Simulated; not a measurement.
Program: an electronic-structure code.

The input (input.yaml):

```yaml
accuracy: low
crystal:
  lattice:
    - [-4.26927, -2.464864, 3.78548]
    - [4.26927, -2.464864, 3.78548]
    - [0.0, 4.929728, 3.78548]
  atoms:
    - { symbol: Al, position: [0.0, 0.0, 0.0] }
    - { symbol: Al, position: [0.5, 0.5, 0.5] }
    - { symbol: H, position: [0.435, 0.565, 0.75] }
    - { symbol: H, position: [0.75, 0.435, 0.565] }
    - { symbol: H, position: [0.565, 0.75, 0.435] }
    - { symbol: H, position: [0.565, 0.435, 0.25] }
    - { symbol: H, position: [0.25, 0.565, 0.435] }
    - { symbol: H, position: [0.435, 0.25, 0.565] }
    - { symbol: Al, position: [0.5, 0.5, 0.0] }
    - { symbol: Al, position: [0.0, 0.0, 0.5] }
    - { symbol: H, position: [0.935, 0.065, 0.75] }
    - { symbol: H, position: [0.25, 0.935, 0.565] }
    - { symbol: H, position: [0.065, 0.25, 0.435] }
    - { symbol: H, position: [0.065, 0.935, 0.25] }
    - { symbol: H, position: [0.935, 0.75, 0.565] }
    - { symbol: Al, position: [0.5, 0.0, 0.5] }
    - { symbol: Al, position: [0.0, 0.5, 0.0] }
    - { symbol: H, position: [0.935, 0.565, 0.25] }
    - { symbol: H, position: [0.25, 0.435, 0.065] }
    - { symbol: H, position: [0.065, 0.75, 0.935] }
    - { symbol: H, position: [0.065, 0.435, 0.75] }
    - { symbol: H, position: [0.75, 0.565, 0.935] }
    - { symbol: H, position: [0.935, 0.25, 0.065] }
    - { symbol: Al, position: [0.0, 0.5, 0.5] }
    - { symbol: Al, position: [0.5, 0.0, 0.0] }
    - { symbol: H, position: [0.435, 0.065, 0.25] }
    - { symbol: H, position: [0.75, 0.935, 0.065] }
    - { symbol: H, position: [0.565, 0.25, 0.935] }
    - { symbol: H, position: [0.565, 0.935, 0.75] }
    - { symbol: H, position: [0.25, 0.065, 0.935] }
    - { symbol: H, position: [0.435, 0.75, 0.065] }
basis:
  ecutwfc: 420.0
kpoints:
  mp_grid: { grid: [2, 2, 2] }
hamiltonian:
  xc: pbe
scf:
  occupations: { method: fermi_dirac, width: 0.002 }
  lower_state_search: "off"
  max_iter: 96
md:
  timestep: 0.5
  n_steps: 200
  ensemble: npt_langevin
  temperature: 900.0
  initial_velocities: maxwell_boltzmann
  seed: 14615
  friction: 0.005
  pressure: 0.0
  fix_cell: [angles]
```

Run as:

```bash
$ dft run input.yaml --threads 1 --pin off --max-ram 3072MiB --backend cpu --events-out ev --progress --plain --runs-dir out
```

**Question.** What happens?

**Answer.** The program refused the input.

```
Error: invalid value for `md.fix_cell`: [angles] moves the lengths of a cell of three orthogonal vectors, or of a hexagonal pair and its axis, to one part in 10,000 — type the conventional cell (crystal.reduce_to_primitive: false), its vectors to more digits where they are rounded, or move the angles too (md.fix_cell: [])
```

The PBE dynamics run behind this (31 atoms in its input) lasted 0.05 s of wall time on one thread of Arm Neoverse V1, with a peak memory of 0.083 GiB. The host was shared, and the program was a development build.
